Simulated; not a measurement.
**AlAs+ (doublet): inputs that go wrong**

4 inputs are run for AlAs+ (doublet) as typed; the log has to tell whether the result can be used and what must change.

Computed with an electronic-structure code, Gaussian basis. Level: the settings change from run to run.

8 further runs of the same task are left out: 2 that didn't finish, 6 set aside as unsound or not needed.

## 1. The geometry

The geometry is a PBE0/def2-TZVP stationary point (not a proven minimum). No spin-orbit coupling is included. The filled d shell of As may be among the frozen orbitals whatever the setting's name suggests; the logs give the count.

2 atoms, charge 1, spin multiplicity 2.

Atoms are counted from 1 here; the program's logs count them from 0.

Bond lengths: Al1–As2 2.491 Å.

Geometry (Å):

```tsv
atom	x (Å)	y (Å)	z (Å)
Al1	0.0000	0.0000	0.0000
As2	0.0000	0.0000	2.4912
```

## 2. Try 1

Contents of in.yaml:

```yaml
crystal:
  periodic: [false, false, false]
  atoms:
    - {symbol: Al, position_ang: [0.000000, 0.000000, 0.000000]}
    - {symbol: As, position_ang: [0.000000, 0.000000, 2.491200]}
basis:
  gaussian: {orbitals: cc-pVDZ}
total_charge: 1
magnetization: {spin_polarized: false, initial_magnetization: 1}
correlation: {active_space: {ras: {orbitals: [3, 1, 22], electrons: 4, max_holes: 2, max_particles: 2}, fixed_orbitals: true}}
scf: {lower_state_search: off}
```

Run with:

```
dft run in.yaml --threads 1 --pin off --events-out ev --progress --plain --max-ram 2393MiB
```

The log of the run:

```text
Functional definition: HF
  name "HF"
  cite "Fock, Z. Phys. 61, 126 (1930) doi:10.1007/BF01340294"
  parent pbe
  exchange = exact_x
  correlation = 0
these checks for a lower state are left out or cut short: stability, starts, cluster_reference, orbital_swaps, neighbouring_geometries, increment
511 factors; integrals over basis functions are off by at most 6.7e-4 eV
mean field evaluation 1: about -67366.5549 eV, gradient 1.7e1 eV
mean field evaluation 2: about -67366.5574 eV, gradient 1.7e1 eV
mean field evaluation 4: about -67368.4801 eV, gradient 5.0e0 eV
mean field evaluation 8: about -67368.7507 eV, gradient 2.3e-1 eV
mean field -67368.75646478 eV, -2475.7561358974 hartree, gradient 6.1e-6 eV, S^2 0.750000; 0 other end points of the search recorded, 0 dependent functions left out
reference -67368.75646478 eV, -2475.7561358974 hartree; 23, 22 occupied and 22, 23 virtual orbitals, 511 factors
Error: 4 electrons in 26 orbitals form no window around the highest filled level of the reference
```

Run time: 0.36 s. Hardware: 1 thread of Intel Xeon 6975P-C, shared host.

Diagnosis: The run stopped with an error. The electron count of the restricted space is wrong. Cure: count the correlated electrons again.

## 3. Try 2

Contents of in.yaml:

```yaml
crystal:
  periodic: [false, false, false]
  atoms:
    - {symbol: Al, position_ang: [0.000000, 0.000000, 0.000000]}
    - {symbol: As, position_ang: [0.000000, 0.000000, 2.491200]}
basis:
  gaussian: {orbitals: STO-3G}
total_charge: 1
magnetization: {spin_polarized: false, initial_magnetization: 1}
correlation: {method: fic_mrcisd_q, electrons: outside_noble_gas, active_space: {window: {electrons: 3, orbitals: 3}, states: [{multiplicity: 2, weights: [0]}]}}
scf: {lower_state_search: off}
```

Launched as before.

The log of the run:

```text
Error: set 0 asks for 1 states and needs as many positive weights; it has [0.0]
```

Wall time 0.03 s (1 thread of Intel Xeon 6975P-C, shared host).

**Diagnosis.** The run was refused. The list of states asked for (weights, spin or count) can't be met. To mend it, mend what the message names.

## 4. Try 3

Contents of in.yaml:

```yaml
crystal:
  periodic: [false, false, false]
  atoms:
    - {symbol: Al, position_ang: [0.000000, 0.000000, 0.000000]}
    - {symbol: As, position_ang: [0.000000, 0.000000, 2.491200]}
basis:
  gaussian: {orbitals: def2-SVPD}
total_charge: 1
magnetization: {spin_polarized: false, initial_magnetization: 1}
hamiltonian: {xc: pbe0}
correlation: {method: sc_nevpt2, electrons: outside_noble_gas, active_space: {window: {electrons: 3, orbitals: 3}}}
accuracy: high
```

Launched as before.

The log of the run:

```text
Error: invalid value for `correlation.active_space`: it starts from restricted Hartree–Fock orbitals; set hamiltonian.xc: hf without magnetization.spin_polarized
```

Wall time 0.03 s (1 thread of Intel Xeon 6975P-C, shared host).

What is wrong: The run was refused. An active space is asked on a functional's orbitals. Fix: start from Hartree-Fock.

## 5. Try 4

Contents of in.yaml:

```yaml
crystal:
  periodic: [false, false, false]
  atoms:
    - {symbol: Al, position_ang: [0.000000, 0.000000, 0.000000]}
    - {symbol: As, position_ang: [0.000000, 0.000000, 2.491200]}
basis:
  gaussian: {orbitals: aug-cc-pVDZ}
total_charge: 1
magnetization: {spin_polarized: false, initial_magnetization: 1}
correlation: {method: fic_mrcisd_q, electrons: outside_noble_gas, active_space: {window: {electrons: 3, orbitals: 3}, states: [{multiplicity: 2, weights: [1, 1]}], root: 2}}
```

Same command.

The log of the run:

```text
Error: the active space averages no state 2, counted from zero
```

Wall time 0.03 s (1 thread of Intel Xeon 6975P-C, shared host).

Diagnosis: The run was refused. The root asked for lies beyond the states averaged. To mend it, average more states or name a lower root.

## 6. Summary

```tsv
try	level	ended	cause	time
1	CISD/cc-pVDZ	stopped by an error	the electron count of the restricted space is wrong	0.36 s
2	MRCISD+Q(3,3)/STO-3G	refused	the list of states asked for (weights, spin or count) can't be met	0.03 s
3	NEVPT2(3,3)/def2-SVPD	refused	an active space is asked on a functional's orbitals	0.03 s
4	MRCISD+Q(3,3)/aug-cc-pVDZ	refused	the root asked for lies beyond the states averaged	0.03 s
```

1 stopped by an error, 3 refused.
